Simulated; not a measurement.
# Ti2GeC: further runs on the relaxed cell, part 4 of 4

The task, for Ti2GeC: relax it again with other functionals.

DFT PBE, scalar-relativistic, plane waves, PAW. The steps go on from the part before. Steps at another level of theory say so in their titles or inputs.

## 5. Relaxing with r2SCAN

input.yaml reads:

```yaml
crystal:
  lattice:
    - [3.0887516055, 0.0, 0.0]
    - [-1.5443758028, 2.6749373564, 0.0]
    - [0.0, 0.0, 13.0160594767]
  atoms:
    - { symbol: Ti, position: [0.6666666667, 0.3333333333, 0.5887272087] }
    - { symbol: Ti, position: [0.3333333333, 0.6666666667, 0.4112727913] }
    - { symbol: Ti, position: [0.3333333333, 0.6666666667, 0.0887272087] }
    - { symbol: Ti, position: [0.6666666667, 0.3333333333, 0.9112727913] }
    - { symbol: Ge, position: [0.6666666667, 0.3333333333, 0.25] }
    - { symbol: Ge, position: [0.3333333333, 0.6666666667, 0.75] }
    - { symbol: C, position: [0.0, 0.0, 0.5] }
    - { symbol: C, position: [0.0, 0.0, 0.0] }
basis:
  ecutwfc: 500
kpoints:
  mp_grid: { grid: [15, 15, 4] }
hamiltonian:
  xc: r2scan
scf:
  occupations: { method: gaussian, width: 0.1 }
output:
  forces: true
  stress: true
  eigenvalues: true
relax:
  adjacent_minimum: "off"
  f_tol: 0.005
  max_steps: 50
  cell: { stress_tol: 0.05 }
```

The run is started by

```
$ dft run input.yaml --threads 2 --pin off --max-ram 5120MiB --backend cpu --events-out ev --progress --plain --runs-dir out
```

The log of the run:

```text
Warning: RAYON_NUM_THREADS=2 ignored (pool sized by the plan → 2); use --threads N
Engine: dft, x86_64-unknown-linux-gnu
Pseudopotentials: kind: paw
Pseudopotential: Ti, paw, valence charge 12, recommended cutoff 500 eV (meta_gga), Ti.paw
Pseudopotential: Ge, paw, valence charge 14, recommended cutoff 500 eV (meta_gga), Ge.paw
Pseudopotential: C, paw, valence charge 4, recommended cutoff 500 eV (meta_gga), C.paw
Functional definition: r2SCAN
  parameter k0 = 0.174
  parameter k1 = 0.065
  parameter a1 = 4.9479
  exchange = r2scan_x(k0 = k0, k1 = k1, a1 = a1)
  correlation = r2scan_c
Crystal: 8 atoms, lattice volume = 107.542 Å³
Basis set: ecut = 500 eV, 2735 PW (Γ), exchange–correlation on 96×96×384 points (64 copies of the dense FFT grid, shifted against one another)
Bands: 51, of which v1, the nominal top of the filled ones, is band 42 counted from 1 (41 counted from 0)
Symmetry: 24 space group operations
Space group: P63/mmc (ITA 194), of the structure as read, at distance tolerance 4.8e-5 Å
k-points: 81 of 900
Non-local potential: Ti, projectors of the file, l = 0: 3, l = 1: 2, l = 2: 3, l = 3: 1
Non-local potential: Ge, projectors of the file, l = 0: 2, l = 1: 2, l = 2: 3, l = 3: 1
Non-local potential: C, projectors of the file, l = 0: 2, l = 1: 2, l = 2: 1
PAW form: soft (Blöchl's): semilocal exchange-correlation on the pseudo side does not see the compensation charge
PAW frozen core: Ti, regenerated for the run's functional (the file was generated under x = pbe(κ = 0.804, μ = 0.2195149727645171), c = pbe(β = 0.06672455060314922))
PAW frozen core: Ge, regenerated for the run's functional (the file was generated under x = pbe(κ = 0.804, μ = 0.2195149727645171), c = pbe(β = 0.06672455060314922))
PAW frozen core: C, regenerated for the run's functional (the file was generated under x = pbe(κ = 0.804, μ = 0.2195149727645171), c = pbe(β = 0.06672455060314922))
PAW one-centre angular grid: Ti, 590 points (default); XC on 160 Gauss nodes
PAW one-centre angular grid: Ge, 590 points (default); XC on 160 Gauss nodes
PAW one-centre angular grid: C, 302 points (default); XC on 239 of its mesh's 2573 points in the sphere
Initial density: superposition of atomic densities (neutral atoms: chi_scale 0, normalization atom), corrected by the library's trained network
Initial wavefunctions: pseudopotential atomic-orbital guess
Functional: x = r2scan, c = r2scan; τ floored in thin density (d = 2e-4 eV/Å³)
SCF iter   1: F=—  HF=-19133.674594 eV  |F-HF|=—  |Δ(HF+E_count)|=         —  Δρ=1.56e-2  dr2=3.20e-1  dr2_τ=3.24e-1  ethr=1.77e-3  ⟨swp⟩=5.0  Hψ=15697  notcnv=0
preconditioner: auto → Kerker (q_TF=auto, 2.618 Å⁻¹)  [metal: Δε(μ)=0.017 eV  Ē_g=14.594 eV  σ=0.100 eV  W_gap=0.10  n_scr=40 (ndim 8)  ℏωp=25.8 eV  f_vac=0.000  D(μ)=3.46/eV (n_scr^D=26)]
SCF iter   2: F=—  HF=-19133.797680 eV  |F-HF|=—  |Δ(HF+E_count)|=   1.23e-1  Δρ=3.86e-3  dr2=1.04e-2  dr2_τ=4.91e-3  ethr=3.81e-4  ⟨swp⟩=2.3  Hψ=8062  notcnv=0  defer=228
SCF iter   3: F=—  HF=-19133.800973 eV  |F-HF|=—  |Δ(HF+E_count)|=   3.29e-3  Δρ=2.36e-3  dr2=3.27e-3  dr2_τ=3.43e-4  ethr=1.23e-5  ⟨swp⟩=2.2  Hψ=5231  notcnv=0  defer=228
SCF iter   4: F=—  HF=-19133.802950 eV  |F-HF|=—  |Δ(HF+E_count)|=   1.98e-3  Δρ=5.32e-4  dr2=2.74e-4  dr2_τ=2.61e-5  ethr=3.89e-6  ⟨swp⟩=2.2  Hψ=6182  notcnv=0  defer=228
SCF iter   5: F=—  HF=-19133.802881 eV  |F-HF|=—  |Δ(HF+E_count)|=   6.86e-5  Δρ=1.73e-4  dr2=3.46e-5  dr2_τ=1.17e-6  ethr=3.26e-7  ⟨swp⟩=2.0  Hψ=5995  notcnv=0  defer=228
SCF iter   6: F=—  HF=-19133.802902 eV  |F-HF|=—  |Δ(HF+E_count)|=   2.14e-5  Δρ=4.75e-5  dr2=2.48e-6  dr2_τ=2.58e-7  ethr=4.12e-8  ⟨swp⟩=2.3  Hψ=6103  notcnv=0  defer=228
SCF iter   7: F=—  HF=-19133.802903 eV  |F-HF|=—  |Δ(HF+E_count)|=   9.01e-7  Δρ=1.70e-5  dr2=4.84e-7  dr2_τ=7.31e-9  ethr=2.96e-9  ⟨swp⟩=2.0  Hψ=5185  notcnv=0  defer=228
SCF iter   8: F=-19133.802903 eV  HF=-19133.802903 eV  |F-HF|=3.52e-9  |Δ(HF+E_count)|=   1.96e-7  Δρ=3.67e-6  dr2=1.87e-8  dr2_τ=4.14e-10  ethr=1.19e-10  ⟨swp⟩=9.8  Hψ=15471  notcnv=0
SCF 1 converged in 8 iterations: F = -19133.802903 eV  dr2 = 1.87e-8
relax step   1: F+E_penalty+E_count = -19133.80290347 eV  Δ(F+E_penalty+E_count) = +0.000e0 eV  max|allowed force component| = 4.838e-2 eV/Å  Δτ_max = 0.0000 Å  P = -1.707 GPa  Ω = 107.542 Å³  (8 SCF iters, dr2 threshold 1.00e-7 eV, accepted)
Crystal: 8 atoms, lattice volume = 105.768 Å³
Basis set: ecut = 500 eV, 2687 PW (Γ), exchange–correlation on 96×96×384 points (64 copies of the dense FFT grid, shifted against one another)
Initial density: handed on by an earlier stage of this run
Initial wavefunctions: those handed on with the density
iter 1 solved again at ethr=2.91e-6 eV; its pass at ethr=3.10e-3 eV (dr2=2.44e-3 eV) is discarded
SCF iter   1: F=—  HF=-19133.762632 eV  |F-HF|=—  |Δ(HF+E_count)|=         —  Δρ=2.06e-3  dr2=2.58e-3  dr2_τ=5.23e-2  ethr=2.91e-6  ⟨swp⟩=2.0  Hψ=22320  notcnv=0
preconditioner: auto → Kerker (q_TF=auto, 2.626 Å⁻¹)  [metal: Δε(μ)=0.011 eV  Ē_g=14.313 eV  σ=0.100 eV  W_gap=0.06  n_scr=40 (ndim 8)  ℏωp=26.0 eV  f_vac=0.000  D(μ)=3.71/eV (n_scr^D=28)]
SCF iter   2: F=—  HF=-19133.809875 eV  |F-HF|=—  |Δ(HF+E_count)|=   4.72e-2  Δρ=8.74e-4  dr2=4.64e-4  dr2_τ=3.93e-5  ethr=2.91e-6  ⟨swp⟩=2.0  Hψ=7558  notcnv=0
SCF iter   3: F=—  HF=-19133.810009 eV  |F-HF|=—  |Δ(HF+E_count)|=   1.33e-4  Δρ=4.04e-4  dr2=1.39e-4  dr2_τ=3.95e-6  ethr=5.52e-7  ⟨swp⟩=2.0  Hψ=4884  notcnv=0
SCF iter   4: F=—  HF=-19133.810057 eV  |F-HF|=—  |Δ(HF+E_count)|=   4.85e-5  Δρ=9.94e-5  dr2=1.33e-5  dr2_τ=1.16e-6  ethr=1.66e-7  ⟨swp⟩=2.0  Hψ=5299  notcnv=0
SCF iter   5: F=—  HF=-19133.810061 eV  |F-HF|=—  |Δ(HF+E_count)|=   3.93e-6  Δρ=3.68e-5  dr2=1.49e-6  dr2_τ=8.37e-8  ethr=1.58e-8  ⟨swp⟩=2.0  Hψ=5417  notcnv=0
SCF iter   6: F=-19133.810062 eV  HF=-19133.810062 eV  |F-HF|=1.05e-8  |Δ(HF+E_count)|=   1.14e-6  Δρ=1.20e-5  dr2=9.80e-8  dr2_τ=4.75e-9  ethr=9.52e-10  ⟨swp⟩=5.8  Hψ=15293  notcnv=0
SCF 2 converged in 6 iterations: F = -19133.810062 eV  dr2 = 9.80e-8
relax step   2: F+E_penalty+E_count = -19133.81006228 eV  Δ(F+E_penalty+E_count) = -7.159e-3 eV  max|allowed force component| = 5.970e-2 eV/Å  Δτ_max = 0.0130 Å  P = +0.868 GPa  Ω = 105.768 Å³  energy of the carried Pulay correction = +9.292e-4 eV  (6 SCF iters, dr2 threshold 8.00e-7 eV, accepted)
Crystal: 8 atoms, lattice volume = 106.403 Å³
Basis set: ecut = 500 eV, 2699 PW (Γ), exchange–correlation on 96×96×384 points (64 copies of the dense FFT grid, shifted against one another)
iter 1 solved again at ethr=5.61e-7 eV; its pass at ethr=3.10e-3 eV (dr2=4.71e-4 eV) is discarded
SCF iter   1: F=—  HF=-19133.806395 eV  |F-HF|=—  |Δ(HF+E_count)|=         —  Δρ=8.21e-4  dr2=4.48e-4  dr2_τ=8.96e-3  ethr=5.61e-7  ⟨swp⟩=2.0  Hψ=19069  notcnv=0
preconditioner: auto → Kerker (q_TF=auto, 2.623 Å⁻¹)  [metal: Δε(μ)=0.010 eV  Ē_g=14.308 eV  σ=0.100 eV  W_gap=0.06  n_scr=40 (ndim 8)  ℏωp=26.0 eV  f_vac=0.000  D(μ)=3.75/eV (n_scr^D=28)]
SCF iter   2: F=—  HF=-19133.812833 eV  |F-HF|=—  |Δ(HF+E_count)|=   6.44e-3  Δρ=3.54e-4  dr2=1.07e-4  dr2_τ=5.39e-6  ethr=5.33e-7  ⟨swp⟩=2.0  Hψ=7540  notcnv=0
SCF iter   3: F=—  HF=-19133.812848 eV  |F-HF|=—  |Δ(HF+E_count)|=   1.51e-5  Δρ=1.58e-4  dr2=3.36e-5  dr2_τ=7.48e-7  ethr=1.28e-7  ⟨swp⟩=1.7  Hψ=4271  notcnv=0
SCF iter   4: F=—  HF=-19133.812852 eV  |F-HF|=—  |Δ(HF+E_count)|=   3.64e-6  Δρ=3.55e-5  dr2=1.72e-6  dr2_τ=8.36e-8  ethr=4.00e-8  ⟨swp⟩=2.0  Hψ=5194  notcnv=0
SCF iter   5: F=-19133.812852 eV  HF=-19133.812852 eV  |F-HF|=1.85e-7  |Δ(HF+E_count)|=   5.40e-7  Δρ=1.48e-5  dr2=2.57e-7  dr2_τ=1.06e-8  ethr=9.52e-10  ⟨swp⟩=5.8  Hψ=15266  notcnv=0
SCF 3 converged in 5 iterations: F = -19133.812852 eV  dr2 = 2.57e-7
relax step   3: F+E_penalty+E_count = -19133.81285229 eV  Δ(F+E_penalty+E_count) = -2.790e-3 eV  max|allowed force component| = 1.352e-3 eV/Å  Δτ_max = 0.0055 Å  P = -0.053 GPa  Ω = 106.403 Å³  energy of the carried Pulay correction = +5.948e-4 eV  (5 SCF iters, dr2 threshold 8.00e-7 eV, accepted)
Crystal: 8 atoms, lattice volume = 106.371 Å³
iter 1 solved again at ethr=3.71e-9 eV; its pass at ethr=3.10e-3 eV (dr2=3.11e-6 eV) is discarded
SCF iter   1: F=—  HF=-19133.812866 eV  |F-HF|=—  |Δ(HF+E_count)|=         —  Δρ=3.25e-5  dr2=2.98e-6  dr2_τ=6.93e-6  ethr=3.71e-9  ⟨swp⟩=2.0  Hψ=17743  notcnv=0
preconditioner: auto → Kerker (q_TF=auto, 2.623 Å⁻¹)  [metal: Δε(μ)=0.010 eV  Ē_g=14.309 eV  σ=0.100 eV  W_gap=0.06  n_scr=40 (ndim 8)  ℏωp=26.0 eV  f_vac=0.000  D(μ)=3.75/eV (n_scr^D=28)]
SCF iter   2: F=—  HF=-19133.812874 eV  |F-HF|=—  |Δ(HF+E_count)|=   7.59e-6  Δρ=1.71e-5  dr2=9.25e-7  dr2_τ=1.07e-8  ethr=3.55e-9  ⟨swp⟩=2.0  Hψ=7156  notcnv=0
SCF iter   3: F=—  HF=-19133.812874 eV  |F-HF|=—  |Δ(HF+E_count)|=   3.46e-8  Δρ=7.04e-6  dr2=1.29e-7  dr2_τ=4.50e-9  ethr=1.10e-9  ⟨swp⟩=2.0  Hψ=5293  notcnv=0
SCF iter   4: F=—  HF=-19133.812874 eV  |F-HF|=—  |Δ(HF+E_count)|=   4.37e-9  Δρ=3.16e-6  dr2=1.85e-8  dr2_τ=8.56e-10  ethr=1.54e-10  ⟨swp⟩=2.1  Hψ=5345  notcnv=0
SCF iter   5: F=-19133.812874 eV  HF=-19133.812874 eV  |F-HF|=2.22e-9  |Δ(HF+E_count)|=  1.53e-10  Δρ=1.21e-6  dr2=3.48e-9  dr2_τ=1.86e-10  ethr=8.90e-12  ⟨swp⟩=4.0  Hψ=12471  notcnv=0
SCF 4 converged in 5 iterations: F = -19133.812874 eV  dr2 = 3.48e-9
relax step   4: F+E_penalty+E_count = -19133.81287375 eV  Δ(F+E_penalty+E_count) = -2.146e-5 eV  max|allowed force component| = 1.654e-3 eV/Å  Δτ_max = 0.0001 Å  P = -0.005 GPa  Ω = 106.371 Å³  energy of the carried Pulay correction = +6.113e-4 eV  (5 SCF iters, dr2 threshold 7.47e-9 eV, accepted)
Initial wavefunctions: pseudopotential atomic-orbital guess (no wavefunctions were taken with the density)
iter 1 solved again at ethr=7.97e-9 eV; its pass at ethr=3.10e-3 eV (dr2=6.70e-6 eV) is discarded
SCF iter   1: F=—  HF=-19133.812283 eV  |F-HF|=—  |Δ(HF+E_count)|=         —  Δρ=2.57e-5  dr2=7.74e-8  dr2_τ=8.48e-7  ethr=7.97e-9  ⟨swp⟩=3.6  Hψ=27105  notcnv=0
SCF iter   2: F=—  HF=-19133.812283 eV  |F-HF|=—  |Δ(HF+E_count)|=   3.73e-7  Δρ=1.42e-5  dr2=3.31e-8  dr2_τ=3.57e-8  ethr=9.22e-11  ⟨swp⟩=2.0  Hψ=7049  notcnv=0
SCF iter   3: F=—  HF=-19133.812283 eV  |F-HF|=—  |Δ(HF+E_count)|=   6.60e-8  Δρ=2.94e-6  dr2=1.97e-9  dr2_τ=1.57e-9  ethr=3.94e-11  ⟨swp⟩=2.3  Hψ=7162  notcnv=0
SCF iter   4: F=—  HF=-19133.812283 eV  |F-HF|=—  |Δ(HF+E_count)|=   2.09e-9  Δρ=5.45e-7  dr2=4.37e-10  dr2_τ=1.72e-11  ethr=2.35e-12  ⟨swp⟩=2.0  Hψ=7177  notcnv=0
SCF iter   5: F=-19133.812283 eV  HF=-19133.812283 eV  |F-HF|=5.09e-11  |Δ(HF+E_count)|=  9.82e-11  Δρ=2.25e-7  dr2=7.43e-11  dr2_τ=7.22e-12  ethr=1.00e-12  ⟨swp⟩=3.5  Hψ=14739  notcnv=0
SCF 5 converged in 5 iterations: F = -19133.812283 eV  dr2 = 7.43e-11
relax step   5: F+E_penalty+E_count = -19133.81228302 eV  Δ(F+E_penalty+E_count) = +5.907e-4 eV  max|allowed force component| = 1.569e-3 eV/Å  Δτ_max = 0.0000 Å  P = -0.009 GPa  Ω = 106.371 Å³  stress off target by 1.92e-2 GPa  SCF on the basis re-selected at this cell (its energy is not comparable with the rows above)  (5 SCF iters)
basis re-selected at this cell: Δ(F+E_penalty+E_count) = +5.907e-4 eV, ΔP = -0.004 GPa vs the last step (what re-selecting the basis moved, of the pressure what is left beyond the Pulay correction that the steps carried, after the strain that the cell walked since its last selection, with what the two solves' SCF thresholds leave and, on support functions, any second-order correction that the steps lacked; it is no measure of the basis error at this ecutwfc). This SCF's stress stands 1.92e-2 GPa from its target on what of the cell is left free (relax.cell.stress_tol is 5.00e-2 GPa) and its largest allowed force component is 1.57e-3 eV/Å (relax.f_tol is 5.00e-3 eV/Å): within both
SCF converged after 5 iterations
Free energy (F): -19133.812283 eV
Harris-Foulkes:  -19133.812283 eV  (|F-HF|=5.09e-11)
Internal energy: -19133.793555 eV  (E = F + TS)
E sigma→0 (E₀):  -19133.802919 eV
Entropy (-TS):   -0.018728 eV (-2.341 meV/atom)
Fermi energy:    14.255602 eV
--- Per-component energies (eV) ---
  E_band       = -760.808675
  E_kinetic    = 1498.931179
  E_local      = -7244.467326  (includes V_loc(G=0)·N_el)
  E_nonlocal   = 914.832471
  E_hartree    = 3102.407429
  E_xc         = -612.216047
  E_vxc        = -808.495112  (∫ρ·V_xc dr)
  E_paw        = -8492.527988  (= ΣΔE_a)
  E_vpaw       = -1377.782091  (= ΣTr[D̂ρ^β])
  E_aug_tail   = 0.000413  (compensation charges beyond the density's cutoff)
  E_vtau       = 51.356435  (kinetic-family band-sum trace: ∫τ·v_τ [+ j·A + Jᵃ·Aᵃ] dr)
  E_ewald      = -8297.518779
  E_core_change = -3.234908  (= ΣΔE_core)
  E_smearing   = -0.018728  (= −TS)
  E_closure    = 0.000000  (closes the sum)
  Σ components = -19133.812283   (vs F -19133.812283, Δ=0.00e0)
--- Forces (eV/Å), atoms counted from 1 ---
  atom   1  Ti    -0.00000000     0.00000000    -0.00156872
  atom   2  Ti     0.00000000    -0.00000000     0.00156872
  atom   3  Ti     0.00000000    -0.00000000    -0.00156872
  atom   4  Ti     0.00000000     0.00000000     0.00156872
  atom   5  Ge    -0.00000000     0.00000000     0.00000000
  atom   6  Ge     0.00000000    -0.00000000    -0.00000000
  atom   7  C     -0.00000000     0.00000000     0.00000000
  atom   8  C      0.00000000    -0.00000000     0.00000000
  max |Σ_I F_I| component: 8.33e-17 eV/Å
--- Stress (GPa, compression-positive) ---
       -0.003156       0.000000      -0.000000
        0.000000      -0.003156       0.000000
       -0.000000       0.000000      -0.019196
  P = ⅓ Tr σ = -0.0085 GPa (-0.085 kbar)
--- Band table (eV; the first three rows and the last of 81) ---
  k-point 0: bands = ["-45.0903", "-45.0900", "-45.0229", "-45.0226", "-20.5455", "-20.5360", "-20.1744", "-20.1641", "-20.1152", "-20.1152", "-20.1150", "-20.1150", "-20.0687", "-20.0687", "-20.0685", "-20.0685", "-10.8953", "-10.8953", "-10.8953", "-10.8953", "-10.7684", "-10.7683", "-10.7633", "-10.7633", "-10.7633", "-10.7633", "1.3233", "1.9077", "2.3467", "3.2743", "7.8162", "9.2051", "10.5503", "11.3975", "11.3975", "11.4373", "11.4373", "12.2133", "14.3132", "14.8087", "14.8161", "14.8161", "14.8800", "14.8800", "15.4833", "15.4833", "15.7384", "15.7384", "16.5561", "16.5561", "16.6539"]
  k-point 1: bands = ["-45.0902", "-45.0900", "-45.0229", "-45.0227", "-20.5442", "-20.5374", "-20.1728", "-20.1656", "-20.1152", "-20.1152", "-20.1151", "-20.1151", "-20.0686", "-20.0686", "-20.0685", "-20.0685", "-10.8953", "-10.8953", "-10.8953", "-10.8953", "-10.7684", "-10.7683", "-10.7633", "-10.7633", "-10.7633", "-10.7633", "1.3739", "1.7406", "2.5583", "3.1668", "7.9705", "8.8949", "10.8867", "11.4032", "11.4032", "11.4313", "11.4313", "11.9968", "14.4141", "14.7552", "14.8258", "14.8258", "14.8708", "14.8708", "15.5167", "15.5167", "15.6964", "15.6964", "16.5719", "16.5719", "16.6407"]
  k-point 2: bands = ["-45.0901", "-45.0901", "-45.0228", "-45.0228", "-20.5408", "-20.5408", "-20.1692", "-20.1692", "-20.1152", "-20.1152", "-20.1152", "-20.1152", "-20.0686", "-20.0686", "-20.0686", "-20.0686", "-10.8953", "-10.8953", "-10.8953", "-10.8953", "-10.7684", "-10.7684", "-10.7633", "-10.7633", "-10.7633", "-10.7633", "1.5205", "1.5205", "2.8932", "2.8932", "8.3771", "8.3771", "11.4171", "11.4171", "11.4171", "11.4171", "11.4813", "11.4813", "14.6063", "14.6063", "14.8486", "14.8486", "14.8486", "14.8486", "15.6023", "15.6023", "15.6023", "15.6023", "16.6076", "16.6076", "16.6076"]
  k-point 80: bands = ["-45.0059", "-45.0059", "-45.0057", "-45.0057", "-20.4263", "-20.4263", "-20.4188", "-20.4188", "-20.4178", "-20.4178", "-20.2694", "-20.2694", "-20.1852", "-20.1852", "-20.1831", "-20.1831", "-10.8622", "-10.8622", "-10.8588", "-10.8588", "-10.7909", "-10.7909", "-10.7875", "-10.7875", "-10.7194", "-10.7194", "3.4945", "3.4945", "7.0635", "7.0635", "9.6787", "9.6787", "9.9503", "9.9503", "10.3065", "10.3065", "11.1823", "11.1823", "11.3893", "11.3893", "11.8862", "11.8862", "14.3125", "14.3125", "15.3375", "15.3375", "16.5135", "16.5135", "16.5599", "16.5599", "16.9973"]
--- Relaxed structure (4 steps of the walk, 4 accepted, 1 SCFs on fresh bases) ---
  F+E_penalty+E_count = -19133.81228302 eV   max|allowed force component| = 1.569e-3 eV/Å   (the final SCF, on the basis selected at the relaxed cell)
  cell:  # Å, volume = 106.3714 Å³
    - [3.0848333514190145, 2.8831016450755e-11, -1.355169237533713e-34]
    - [-1.5424166757344755, 2.6715440487559396, -9.474152081522928e-35]
    - [1.7571414104807118e-34, -9.664277757643914e-34, 12.907164018350162]
  atoms:
    - { symbol: Ti, position: [0.6666666666666665, 0.3333333333333333, 0.5893083696265435] }
    - { symbol: Ti, position: [0.3333333333333333, 0.6666666666666666, 0.4106916303734566] }
    - { symbol: Ti, position: [0.3333333333333333, 0.6666666666666666, 0.08930836962654348] }
    - { symbol: Ti, position: [0.6666666666666665, 0.3333333333333333, 0.9106916303734567] }
    - { symbol: Ge, position: [0.6666666666666665, 0.3333333333333333, 0.25] }
    - { symbol: Ge, position: [0.3333333333333333, 0.6666666666666666, 0.7500000000000001] }
    - { symbol: C, position: [3.999622616604562e-34, 3.674952387187707e-35, 0.5] }
    - { symbol: C, position: [8.847769940714751e-34, -1.724977652286369e-35, -2.4859027913198956e-20] }
```

Wall time 2.4 min (2 threads of Intel Xeon Platinum 8259CL at 2.50GHz (Skylake/Cascade Lake), shared host); peak memory 0.97 GiB.

Step by step:

```
step  energy from step 1 (eV/cell)  largest force component (eV/Å)  pressure (GPa)  volume (Å³)
   1                        0.0000                          0.0484           -1.71       107.54
   2                       -0.0072                          0.0597            0.87       105.77
   3                       -0.0099                          0.0014           -0.05       106.40
   4                       -0.0100                          0.0017            0.00       106.37
   5                       -0.0094                          0.0016           -0.01       106.37
```

Step 1 is the start. Step 5 repeats the geometry before it on a plane-wave basis chosen anew for that cell, so its energy need not be comparable with the rows above.

|  | before | after | change |
| --- | --- | --- | --- |
| a (Å) | 3.089 | 3.085 | -0.1 % |
| b (Å) | 3.089 | 3.085 | -0.1 % |
| c (Å) | 13.016 | 12.907 | -0.8 % |
| volume (Å³/atom) | 13.44 | 13.30 | -1.1 % |
| shortest distance (Å) | 2.125 | 2.122 | -0.1 % |
| space group (0.01 Å) | P6_3/mmc | P6_3/mmc | same |

The run keeps the 24 symmetry operations of the start, so it could not have lowered the symmetry.

## 6. One structure, several functionals

Lengths are those of the vectors of the cell that was run.

```csv
functional,a (Å),b (Å),c (Å),volume (Å³/atom),against the listed cell,gap on the mesh (eV)
PBE,3.089,3.089,13.016,13.44,+0.9 %,0.00
PBEsol,3.054,3.054,12.884,13.00,-2.4 %,0.00
PBE+D3(BJ),3.049,3.049,12.868,12.95,-2.8 %,0.00
LDA,3.030,3.030,12.758,12.68,-4.9 %,0.00
r2SCAN,3.085,3.085,12.907,13.30,-0.2 %,0.00
```

## 7. Reading

This closing draws on all 4 parts.

The volumes rise in the order LDA, PBE+D3(BJ), PBEsol, r2SCAN, PBE, over 6.0 %.
